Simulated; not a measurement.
# AsH₂ (doublet): PBE, r2SCAN, PBE0 over a scan of the distance As1–H3, cc-pVDZ, part 2 of 3

Gaussian basis; cc-pVDZ, all electrons in the functionals. Earlier steps stand in the parts before.

## (17) r2SCAN, 1.818 Å

Contents of in.yaml:

```yaml
crystal:
  periodic: [false, false, false]
  atoms:
    - {symbol: As, position_ang: [0.000000, -0.030789, -0.002719]}
    - {symbol: H, position_ang: [0.000000, 1.041816, -1.088614]}
    - {symbol: H, position_ang: [0.000000, 1.246780, 1.290704]}
basis:
  gaussian: {orbitals: cc-pVDZ}
magnetization: {spin_polarized: true, initial_magnetization: 1}
hamiltonian: {xc: {name: r2SCAN}}
```

Run with:

```
dft run in.yaml --threads 1 --pin off --events-out ev --progress --plain --max-ram 2393MiB
```

What it wrote, shortened:

```text
Functional definition: r2SCAN
  name "r2SCAN"
  cite "Furness, Kaplan, Ning, Perdew & Sun, J. Phys. Chem. Lett. 11, 8208 (2020) doi:10.1021/acs.jpclett.0c02405"
  cite "Furness, Kaplan, Ning, Perdew & Sun, J. Phys. Chem. Lett. 11, 9248 (2020) doi:10.1021/acs.jpclett.0c03077"
  parent r2scan
[...]
417 factors; integrals over basis functions are off by at most 1.1e-3 eV
[...]
mean field -60871.23134712 eV, -2236.9764920042 hartree, gradient 6.2e-5 eV, S^2 0.757049; 0 other end points of the search recorded, 0 dependent functions left out
reference -60871.23135442 eV, -2236.9764922723 hartree; 18, 17 occupied and 19, 20 virtual orbitals, 417 factors
Total energy: -60871.23135442 eV, -2236.9764922723 hartree
```

Wall time 1.9 s (1 thread of Arm Neoverse V2, shared host).

From the report: ⟨S²⟩ of the determinant 0.757 (pure doublet: 0.75).

From 1.526 Å: +46.2 kJ/mol.

## (18) r2SCAN, 2.079 Å

Contents of in.yaml:

```yaml
crystal:
  periodic: [false, false, false]
  atoms:
    - {symbol: As, position_ang: [0.000000, -0.033192, -0.005151]}
    - {symbol: H, position_ang: [0.000000, 1.039413, -1.091046]}
    - {symbol: H, position_ang: [0.000000, 1.427790, 1.473960]}
basis:
  gaussian: {orbitals: cc-pVDZ}
magnetization: {spin_polarized: true, initial_magnetization: 1}
hamiltonian: {xc: {name: r2SCAN}}
```

Same command.

What it wrote, shortened:

```text
Functional definition: r2SCAN
  name "r2SCAN"
  cite "Furness, Kaplan, Ning, Perdew & Sun, J. Phys. Chem. Lett. 11, 8208 (2020) doi:10.1021/acs.jpclett.0c02405"
  cite "Furness, Kaplan, Ning, Perdew & Sun, J. Phys. Chem. Lett. 11, 9248 (2020) doi:10.1021/acs.jpclett.0c03077"
  parent r2scan
[...]
416 factors; integrals over basis functions are off by at most 1.4e-3 eV
[...]
mean field -60870.45607223 eV, -2236.9480011775 hartree, gradient 3.3e-5 eV, S^2 0.768712; 2 other end points of the search recorded, 0 dependent functions left out
reference -60870.45607979 eV, -2236.9480014554 hartree; 18, 17 occupied and 19, 20 virtual orbitals, 416 factors
Total energy: -60870.45607979 eV, -2236.9480014554 hartree
```

Wall time 2.2 s (1 thread of Arm Neoverse V2, shared host).

From the report: ⟨S²⟩ of the determinant 0.769 (pure doublet: 0.75).

From 1.526 Å: +121.0 kJ/mol.

## (19) r2SCAN, 2.431 Å

Contents of in.yaml:

```yaml
crystal:
  periodic: [false, false, false]
  atoms:
    - {symbol: As, position_ang: [0.000000, -0.036433, -0.008432]}
    - {symbol: H, position_ang: [0.000000, 1.036172, -1.094327]}
    - {symbol: H, position_ang: [0.000000, 1.671912, 1.721111]}
basis:
  gaussian: {orbitals: cc-pVDZ}
magnetization: {spin_polarized: true, initial_magnetization: 1}
hamiltonian: {xc: {name: r2SCAN}}
output: {forces: true}
```

Launched as before.

What it wrote:

```text
Functional definition: r2SCAN
  name "r2SCAN"
  cite "Furness, Kaplan, Ning, Perdew & Sun, J. Phys. Chem. Lett. 11, 8208 (2020) doi:10.1021/acs.jpclett.0c02405"
  cite "Furness, Kaplan, Ning, Perdew & Sun, J. Phys. Chem. Lett. 11, 9248 (2020) doi:10.1021/acs.jpclett.0c03077"
  parent r2scan
  parameter k0 = 0.174
  parameter k1 = 0.065
  parameter a1 = 4.9479
  exchange = r2scan_x(k0 = k0, k1 = k1, a1 = a1)
  correlation = r2scan_c
417 factors; integrals over basis functions are off by at most 1.0e-3 eV
mean field evaluation 1: about -60869.1574 eV, gradient 5.4e0 eV
mean field evaluation 2: about -60868.1514 eV, gradient 1.0e1 eV
mean field evaluation 4: about -60869.4243 eV, gradient 7.5e-1 eV
mean field evaluation 8: about -60869.3597 eV, gradient 6.7e-1 eV
mean field evaluation 16: about -60869.5239 eV, gradient 9.9e-4 eV
mean field -60869.52393359 eV, -2236.9137457143 hartree, gradient 1.5e-5 eV, S^2 1.108060; 0 other end points of the search recorded, 0 dependent functions left out
the calculation of the forces begins
reference -60869.52394179 eV, -2236.9137460156 hartree; 18, 17 occupied and 19, 20 virtual orbitals, 417 factors
Total energy: -60869.52394179 eV, -2236.9137460156 hartree
Atom 0 at     0.000000    -0.036433    -0.008432 Å, force     0.000000     1.167260     1.471788 eV/Å
Atom 1 at     0.000000     1.036172    -1.094327 Å, force     0.000000     0.163335    -0.056053 eV/Å
Atom 2 at     0.000000     1.671912     1.721111 Å, force    -0.000000    -1.330595    -1.415735 eV/Å
Dipole moment:     0.000000    -0.045364    -0.160425 e Å
```

Run time: 2.5 s. Hardware: 1 thread of Arm Neoverse V2, shared host.

From the report: ⟨S²⟩ of the determinant 1.108 (pure doublet: 0.75).

From 1.526 Å: +210.9 kJ/mol.

## (20) r2SCAN, 2.836 Å

Contents of in.yaml:

```yaml
crystal:
  periodic: [false, false, false]
  atoms:
    - {symbol: As, position_ang: [0.000000, -0.040161, -0.012207]}
    - {symbol: H, position_ang: [0.000000, 1.032444, -1.098102]}
    - {symbol: H, position_ang: [0.000000, 1.952790, 2.005475]}
basis:
  gaussian: {orbitals: cc-pVDZ}
magnetization: {spin_polarized: true, initial_magnetization: 1}
hamiltonian: {xc: {name: r2SCAN}}
output: {forces: true}
```

The command is unchanged.

What it wrote:

```text
Functional definition: r2SCAN
  name "r2SCAN"
  cite "Furness, Kaplan, Ning, Perdew & Sun, J. Phys. Chem. Lett. 11, 8208 (2020) doi:10.1021/acs.jpclett.0c02405"
  cite "Furness, Kaplan, Ning, Perdew & Sun, J. Phys. Chem. Lett. 11, 9248 (2020) doi:10.1021/acs.jpclett.0c03077"
  parent r2scan
  parameter k0 = 0.174
  parameter k1 = 0.065
  parameter a1 = 4.9479
  exchange = r2scan_x(k0 = k0, k1 = k1, a1 = a1)
  correlation = r2scan_c
417 factors; integrals over basis functions are off by at most 1.0e-3 eV
mean field evaluation 1: about -60867.8388 eV, gradient 7.6e0 eV
mean field evaluation 2: about -60861.4957 eV, gradient 1.9e1 eV
mean field evaluation 4: about -60868.5124 eV, gradient 1.5e0 eV
mean field evaluation 8: about -60868.4383 eV, gradient 7.8e-1 eV
mean field evaluation 16: about -60868.9865 eV, gradient 1.8e-5 eV
mean field evaluation 32: about -60868.9865 eV, gradient 3.0e-5 eV
mean field -60868.98647571 eV, -2236.8939945015 hartree, gradient 1.8e-5 eV, S^2 1.468437; 6 other end points of the search recorded, 0 dependent functions left out
the calculation of the forces begins
reference -60868.98648450 eV, -2236.8939948246 hartree; 18, 17 occupied and 19, 20 virtual orbitals, 417 factors
Total energy: -60868.98648450 eV, -2236.8939948246 hartree
Atom 0 at     0.000000    -0.040161    -0.012207 Å, force     0.000000     0.452290     0.720533 eV/Å
Atom 1 at     0.000000     1.032444    -1.098102 Å, force    -0.000000     0.143058    -0.086290 eV/Å
Atom 2 at     0.000000     1.952790     2.005475 Å, force    -0.000000    -0.595348    -0.634243 eV/Å
Dipole moment:    -0.000000    -0.030470    -0.143933 e Å
```

Wall time 6 s (1 thread of Arm Neoverse V2, shared host).

From the report: ⟨S²⟩ of the determinant 1.468 (pure doublet: 0.75). The determinant of r2SCAN (⟨S²⟩ 1.47) is far from a pure spin state, so its energy mixes those of several spin states; that is harmless only where they are near-degenerate.

From 1.526 Å: +262.7 kJ/mol.

## (21) r2SCAN, 3.427 Å

Contents of in.yaml:

```yaml
crystal:
  periodic: [false, false, false]
  atoms:
    - {symbol: As, position_ang: [0.000000, -0.045602, -0.017716]}
    - {symbol: H, position_ang: [0.000000, 1.027003, -1.103611]}
    - {symbol: H, position_ang: [0.000000, 2.362665, 2.420436]}
basis:
  gaussian: {orbitals: cc-pVDZ}
magnetization: {spin_polarized: true, initial_magnetization: 1}
hamiltonian: {xc: {name: r2SCAN}}
```

Same command.

What it wrote, shortened:

```text
Functional definition: r2SCAN
  name "r2SCAN"
  cite "Furness, Kaplan, Ning, Perdew & Sun, J. Phys. Chem. Lett. 11, 8208 (2020) doi:10.1021/acs.jpclett.0c02405"
  cite "Furness, Kaplan, Ning, Perdew & Sun, J. Phys. Chem. Lett. 11, 9248 (2020) doi:10.1021/acs.jpclett.0c03077"
  parent r2scan
[...]
418 factors; integrals over basis functions are off by at most 1.0e-3 eV
[...]
mean field -60868.68985048 eV, -2236.8830937252 hartree, gradient 8.6e-5 eV, S^2 1.683039; 6 other end points of the search recorded, 0 dependent functions left out
reference -60868.68986011 eV, -2236.8830940794 hartree; 18, 17 occupied and 19, 20 virtual orbitals, 418 factors
Total energy: -60868.68986011 eV, -2236.8830940794 hartree
```

Wall time 6.5 s (1 thread of Arm Neoverse V2, shared host).

From the report: ⟨S²⟩ of the determinant 1.683 (pure doublet: 0.75). The determinant of r2SCAN (⟨S²⟩ 1.68) is far from a pure spin state, so its energy mixes those of several spin states; that is harmless only where they are near-degenerate.

From 1.526 Å: +291.4 kJ/mol.

## (22) r2SCAN, 4.183 Å

Contents of in.yaml:

```yaml
crystal:
  periodic: [false, false, false]
  atoms:
    - {symbol: As, position_ang: [0.000000, -0.052562, -0.024762]}
    - {symbol: H, position_ang: [0.000000, 1.020043, -1.110657]}
    - {symbol: H, position_ang: [0.000000, 2.886971, 2.951248]}
basis:
  gaussian: {orbitals: cc-pVDZ}
magnetization: {spin_polarized: true, initial_magnetization: 1}
hamiltonian: {xc: {name: r2SCAN}}
```

Same command.

What it wrote, shortened:

```text
Functional definition: r2SCAN
  name "r2SCAN"
  cite "Furness, Kaplan, Ning, Perdew & Sun, J. Phys. Chem. Lett. 11, 8208 (2020) doi:10.1021/acs.jpclett.0c02405"
  cite "Furness, Kaplan, Ning, Perdew & Sun, J. Phys. Chem. Lett. 11, 9248 (2020) doi:10.1021/acs.jpclett.0c03077"
  parent r2scan
[...]
416 factors; integrals over basis functions are off by at most 1.0e-3 eV
[...]
mean field -60868.59896369 eV, -2236.8797536975 hartree, gradient 8.6e-6 eV, S^2 1.749205; 6 other end points of the search recorded, 0 dependent functions left out
reference -60868.59897435 eV, -2236.8797540891 hartree; 18, 17 occupied and 19, 20 virtual orbitals, 416 factors
Total energy: -60868.59897435 eV, -2236.8797540891 hartree
```

It took 7 s on 1 thread of Arm Neoverse V2, shared host.

From the report: ⟨S²⟩ of the determinant 1.749 (pure doublet: 0.75). The determinant of r2SCAN (⟨S²⟩ 1.75) is far from a pure spin state, so its energy mixes those of several spin states; that is harmless only where they are near-degenerate.

From 1.526 Å: +300.1 kJ/mol.

## (23) r2SCAN, 5.152 Å

Contents of in.yaml:

```yaml
crystal:
  periodic: [false, false, false]
  atoms:
    - {symbol: As, position_ang: [0.000000, -0.061483, -0.033794]}
    - {symbol: H, position_ang: [0.000000, 1.011122, -1.119689]}
    - {symbol: H, position_ang: [0.000000, 3.558998, 3.631615]}
basis:
  gaussian: {orbitals: cc-pVDZ}
magnetization: {spin_polarized: true, initial_magnetization: 1}
hamiltonian: {xc: {name: r2SCAN}}
output: {forces: true}
```

Same command.

What it wrote:

```text
Functional definition: r2SCAN
  name "r2SCAN"
  cite "Furness, Kaplan, Ning, Perdew & Sun, J. Phys. Chem. Lett. 11, 8208 (2020) doi:10.1021/acs.jpclett.0c02405"
  cite "Furness, Kaplan, Ning, Perdew & Sun, J. Phys. Chem. Lett. 11, 9248 (2020) doi:10.1021/acs.jpclett.0c03077"
  parent r2scan
  parameter k0 = 0.174
  parameter k1 = 0.065
  parameter a1 = 4.9479
  exchange = r2scan_x(k0 = k0, k1 = k1, a1 = a1)
  correlation = r2scan_c
415 factors; integrals over basis functions are off by at most 1.0e-3 eV
mean field evaluation 1: about -60859.3773 eV, gradient 1.4e1 eV
mean field evaluation 2: about -60852.3490 eV, gradient 2.7e1 eV
mean field evaluation 4: about -60859.5145 eV, gradient 1.3e1 eV
mean field evaluation 8: about -60860.2095 eV, gradient 1.0e1 eV
mean field evaluation 16: about -60868.5810 eV, gradient 3.6e-2 eV
mean field evaluation 32: about -60868.5810 eV, gradient 7.7e-2 eV
mean field evaluation 64: about -60868.2190 eV, gradient 1.2e-4 eV
mean field -60868.58106279 eV, -2236.8790958514 hartree, gradient 2.2e-5 eV, S^2 1.757102; 5 other end points of the search recorded, 0 dependent functions left out
the calculation of the forces begins
reference -60868.58107484 eV, -2236.8790962941 hartree; 18, 17 occupied and 19, 20 virtual orbitals, 415 factors
Total energy: -60868.58107484 eV, -2236.8790962941 hartree
Atom 0 at     0.000000    -0.061483    -0.033794 Å, force     0.000000    -0.117458     0.125861 eV/Å
Atom 1 at     0.000000     1.011122    -1.119689 Å, force     0.000000     0.121019    -0.122145 eV/Å
Atom 2 at     0.000000     3.558998     3.631615 Å, force     0.000000    -0.003561    -0.003716 eV/Å
Dipole moment:     0.000000     0.050821    -0.052455 e Å
```

Run time: 8 s. Hardware: 1 thread of Arm Neoverse V2, shared host.

From the report: ⟨S²⟩ of the determinant 1.757 (pure doublet: 0.75). The determinant of r2SCAN (⟨S²⟩ 1.76) is far from a pure spin state, so its energy mixes those of several spin states; that is harmless only where they are near-degenerate.

From 1.526 Å: +301.9 kJ/mol.

## (24) PBE0, 1.233 Å

Contents of in.yaml:

```yaml
crystal:
  periodic: [false, false, false]
  atoms:
    - {symbol: As, position_ang: [0.000000, -0.025403, 0.002734]}
    - {symbol: H, position_ang: [0.000000, 1.047202, -1.083161]}
    - {symbol: H, position_ang: [0.000000, 0.841067, 0.879956]}
basis:
  gaussian: {orbitals: cc-pVDZ}
magnetization: {spin_polarized: true, initial_magnetization: 1}
hamiltonian: {xc: {name: PBE0}}
output: {forces: true, orbitals: {seedname: orbitals}}
```

Launched as before.

What it wrote:

```text
Functional definition: PBE0
  name "PBE0"
  cite "Adamo & Barone, J. Chem. Phys. 110, 6158 (1999) doi:10.1063/1.478522"
  cite "Perdew, Burke & Ernzerhof, Phys. Rev. Lett. 77, 3865 (1996) doi:10.1103/PhysRevLett.77.3865"
  parent pbe
  parameter a = 0.25
  parameter kappa = 0.804
  parameter beta = 0.06672455060314922
  exchange = (1 - a)*pbe_x(kappa = kappa, mu = beta*pi^2/3) + a*exact_x
  correlation = pbe_c(beta = beta)
415 factors; integrals over basis functions are off by at most 1.1e-3 eV
mean field evaluation 1: about -60863.0980 eV, gradient 4.7e0 eV
mean field evaluation 2: about -60863.2395 eV, gradient 1.7e0 eV
mean field evaluation 4: about -60863.2600 eV, gradient 4.0e-1 eV
mean field evaluation 8: about -60863.2794 eV, gradient 9.2e-3 eV
mean field evaluation 16: about -60863.2795 eV, gradient 3.8e-5 eV
mean field -60863.27945227 eV, -2236.6842652585 hartree, gradient 3.8e-5 eV, S^2 0.753816; 0 other end points of the search recorded, 0 dependent functions left out
the calculation of the forces begins
reference -60863.27946813 eV, -2236.6842658411 hartree; 18, 17 occupied and 19, 20 virtual orbitals, 415 factors
Total energy: -60863.27946813 eV, -2236.6842658411 hartree
Atom 0 at     0.000000    -0.025403     0.002734 Å, force    -0.000000    -7.584006    -7.711707 eV/Å
Atom 1 at     0.000000     1.047202    -1.083161 Å, force    -0.000000    -0.003131    -0.111392 eV/Å
Atom 2 at     0.000000     0.841067     0.879956 Å, force    -0.000000     7.587136     7.823100 eV/Å
Dipole moment:    -0.000000     0.150653     0.067509 e Å
```

It took 1.2 s on 1 thread of Arm Neoverse V2, shared host.

From the report: ⟨S²⟩ of the determinant 0.754 (pure doublet: 0.75).

Orbitals, density, ELF and potential are computed afterwards from the orbital file.

Frontier orbitals at PBE0/cc-pVDZ (alpha spin), with the share of their density that lies nearest to each atom:

| orbital | energy (eV) | lies on |
| --- | --- | --- |
| HOMO-1 | -8.48 | As1 65 %; H2 20 %; H3 14 % |
| HOMO | -6.80 | As1 70 %; H3 17 %; H2 13 % |
| LUMO | 0.92 | H2 43 %; As1 43 %; H3 13 % |

ELF in a plane through or near 3 of the atoms.

Ten even steps from ' ' (0.00) to '@' (1.00):
```
                            ..                          
                      ..::--====----..                  
                  ..--==**##%%%%####**--..              
                  ::++**%%%%@@@@@@%%##++--..            
                ..--**##%%@@@@@@@@@@%%##==..            
                ..==**##**++++++####%%##++::            
              ..::==++++--::--::--==****==..            
            ..::==++++==..==**++::::==++--..            
        ..==##%%@@@@##**::++++**::::++++::..            
      ..::##@@@@@@@@@@%%----==::--++%%##++..            
      ..--%%@@@@@@@@@@@@**::::==%%@@@@@@##==..          
      ..--%%@@@@@@@@@@@@%%==++%%@@@@@@@@@@**..          
        ..##@@@@@@@@@@@@**--++@@@@@@@@@@@@**::          
          --%%@@@@@@%%##--..--##@@@@@@@@%%==..          
          ..==##%%##++==..  ..==##%%%%##++::            
                ....            ..::::..                
                                                        
                                                        
                                                        
                                                        
```
The map spans 7.4 Å across and 6.4 Å up, centred on the molecule. Atoms in the plane (x, y in Å): As1 (0.2, 0.6), H2 (-1.1, -0.2), H3 (0.9, -0.4).

log10 of the density (e/Å³) in the same plane.

Ten even steps from '0' (-4.0) to '9' (1.9):
```
0000000001112222222110000000
0000000012222333322211000000
0000001122333444433322100000
0000001223344444444332210000
0000012233445555554433211000
0000112334556666665443221000
0001123345556787665543221100
0001223445666899766543321100
0012234456667999776543321100
0012234566666787766544321100
0012234566666667776554321100
0012234566666666776544321100
0011233455555555665543221000
0001123344444445554433211000
0001122333333344444332210000
0000011222222222332221100000
0000000111111222222111000000
0000000001111111111100000000
0000000000000000000000000000
0000000000000000000000000000
```
The map spans 7.4 Å across and 6.4 Å up, centred on the molecule. Atoms in the plane (x, y in Å): As1 (0.2, 0.6), H2 (-1.1, -0.2), H3 (0.9, -0.4).

On the surface of density 0.002 e/bohr³ the electrostatic potential runs from -0.55 V near As1 to 0.83 V near H3.

The spin density lies nearest to As1 70 %; H2, H3 about 15 % each.

## (25) PBE0, 1.394 Å

Contents of in.yaml:

```yaml
crystal:
  periodic: [false, false, false]
  atoms:
    - {symbol: As, position_ang: [0.000000, -0.026886, 0.001233]}
    - {symbol: H, position_ang: [0.000000, 1.045719, -1.084662]}
    - {symbol: H, position_ang: [0.000000, 0.952724, 0.992999]}
basis:
  gaussian: {orbitals: cc-pVDZ}
magnetization: {spin_polarized: true, initial_magnetization: 1}
hamiltonian: {xc: {name: PBE0}}
output: {forces: true, orbitals: {seedname: orbitals}}
```

The command is unchanged.

What it wrote:

```text
Functional definition: PBE0
  name "PBE0"
  cite "Adamo & Barone, J. Chem. Phys. 110, 6158 (1999) doi:10.1063/1.478522"
  cite "Perdew, Burke & Ernzerhof, Phys. Rev. Lett. 77, 3865 (1996) doi:10.1103/PhysRevLett.77.3865"
  parent pbe
  parameter a = 0.25
  parameter kappa = 0.804
  parameter beta = 0.06672455060314922
  exchange = (1 - a)*pbe_x(kappa = kappa, mu = beta*pi^2/3) + a*exact_x
  correlation = pbe_c(beta = beta)
415 factors; integrals over basis functions are off by at most 1.1e-3 eV
mean field evaluation 1: about -60864.2214 eV, gradient 3.9e0 eV
mean field evaluation 2: about -60864.3317 eV, gradient 1.3e0 eV
mean field evaluation 4: about -60864.3613 eV, gradient 3.5e-1 eV
mean field evaluation 8: about -60864.3623 eV, gradient 9.4e-3 eV
mean field evaluation 16: about -60864.3623 eV, gradient 4.1e-5 eV
mean field -60864.36233390 eV, -2236.7240604244 hartree, gradient 4.1e-5 eV, S^2 0.753904; 0 other end points of the search recorded, 0 dependent functions left out
the calculation of the forces begins
reference -60864.36234976 eV, -2236.7240610072 hartree; 18, 17 occupied and 19, 20 virtual orbitals, 415 factors
Total energy: -60864.36234976 eV, -2236.7240610072 hartree
Atom 0 at     0.000000    -0.026886     0.001233 Å, force    -0.000000    -2.403542    -2.347969 eV/Å
Atom 1 at     0.000000     1.045719    -1.084662 Å, force    -0.000000     0.044397    -0.092334 eV/Å
Atom 2 at     0.000000     0.952724     0.992999 Å, force     0.000000     2.359145     2.440303 eV/Å
Dipole moment:     0.000000     0.116641     0.032293 e Å
```

Wall time 1.1 s (1 thread of Arm Neoverse V2, shared host).

From the report: ⟨S²⟩ of the determinant 0.754 (pure doublet: 0.75).

## (26) PBE0, 1.526 Å

Contents of in.yaml:

```yaml
crystal:
  periodic: [false, false, false]
  atoms:
    - {symbol: As, position_ang: [0.000000, -0.028104, 0.000000]}
    - {symbol: H, position_ang: [0.000000, 1.044500, -1.085896]}
    - {symbol: H, position_ang: [0.000000, 1.044492, 1.085904]}
basis:
  gaussian: {orbitals: cc-pVDZ}
magnetization: {spin_polarized: true, initial_magnetization: 1}
hamiltonian: {xc: {name: PBE0}}
output: {orbitals: {seedname: orbitals}}
```

Launched as before.

What it wrote, shortened:

```text
Functional definition: PBE0
  name "PBE0"
  cite "Adamo & Barone, J. Chem. Phys. 110, 6158 (1999) doi:10.1063/1.478522"
  cite "Perdew, Burke & Ernzerhof, Phys. Rev. Lett. 77, 3865 (1996) doi:10.1103/PhysRevLett.77.3865"
  parent pbe
[...]
417 factors; integrals over basis functions are off by at most 7.0e-4 eV
[...]
mean field -60864.57354422 eV, -2236.7318222605 hartree, gradient 4.9e-5 eV, S^2 0.754080; 0 other end points of the search recorded, 0 dependent functions left out
reference -60864.57356003 eV, -2236.7318228413 hartree; 18, 17 occupied and 19, 20 virtual orbitals, 417 factors
Total energy: -60864.57356003 eV, -2236.7318228413 hartree
```

Wall time 0.93 s (1 thread of Arm Neoverse V2, shared host).

From the report: ⟨S²⟩ of the determinant 0.754 (pure doublet: 0.75).

## (27) PBE0, 1.713 Å

Contents of in.yaml:

```yaml
crystal:
  periodic: [false, false, false]
  atoms:
    - {symbol: As, position_ang: [0.000000, -0.029822, -0.001740]}
    - {symbol: H, position_ang: [0.000000, 1.042783, -1.087635]}
    - {symbol: H, position_ang: [0.000000, 1.173960, 1.216980]}
basis:
  gaussian: {orbitals: cc-pVDZ}
magnetization: {spin_polarized: true, initial_magnetization: 1}
hamiltonian: {xc: {name: PBE0}}
output: {orbitals: {seedname: orbitals}}
```

Same command.

What it wrote, shortened:

```text
Functional definition: PBE0
  name "PBE0"
  cite "Adamo & Barone, J. Chem. Phys. 110, 6158 (1999) doi:10.1063/1.478522"
  cite "Perdew, Burke & Ernzerhof, Phys. Rev. Lett. 77, 3865 (1996) doi:10.1103/PhysRevLett.77.3865"
  parent pbe
[...]
416 factors; integrals over basis functions are off by at most 1.2e-3 eV
[...]
mean field -60864.35089854 eV, -2236.7236401825 hartree, gradient 3.4e-5 eV, S^2 0.754750; 0 other end points of the search recorded, 0 dependent functions left out
reference -60864.35091484 eV, -2236.7236407816 hartree; 18, 17 occupied and 19, 20 virtual orbitals, 416 factors
Total energy: -60864.35091484 eV, -2236.7236407816 hartree
```

Wall time 0.99 s (1 thread of Arm Neoverse V2, shared host).

From the report: ⟨S²⟩ of the determinant 0.755 (pure doublet: 0.75).

From 1.526 Å: +21.5 kJ/mol.

[end of part 2 of 3]
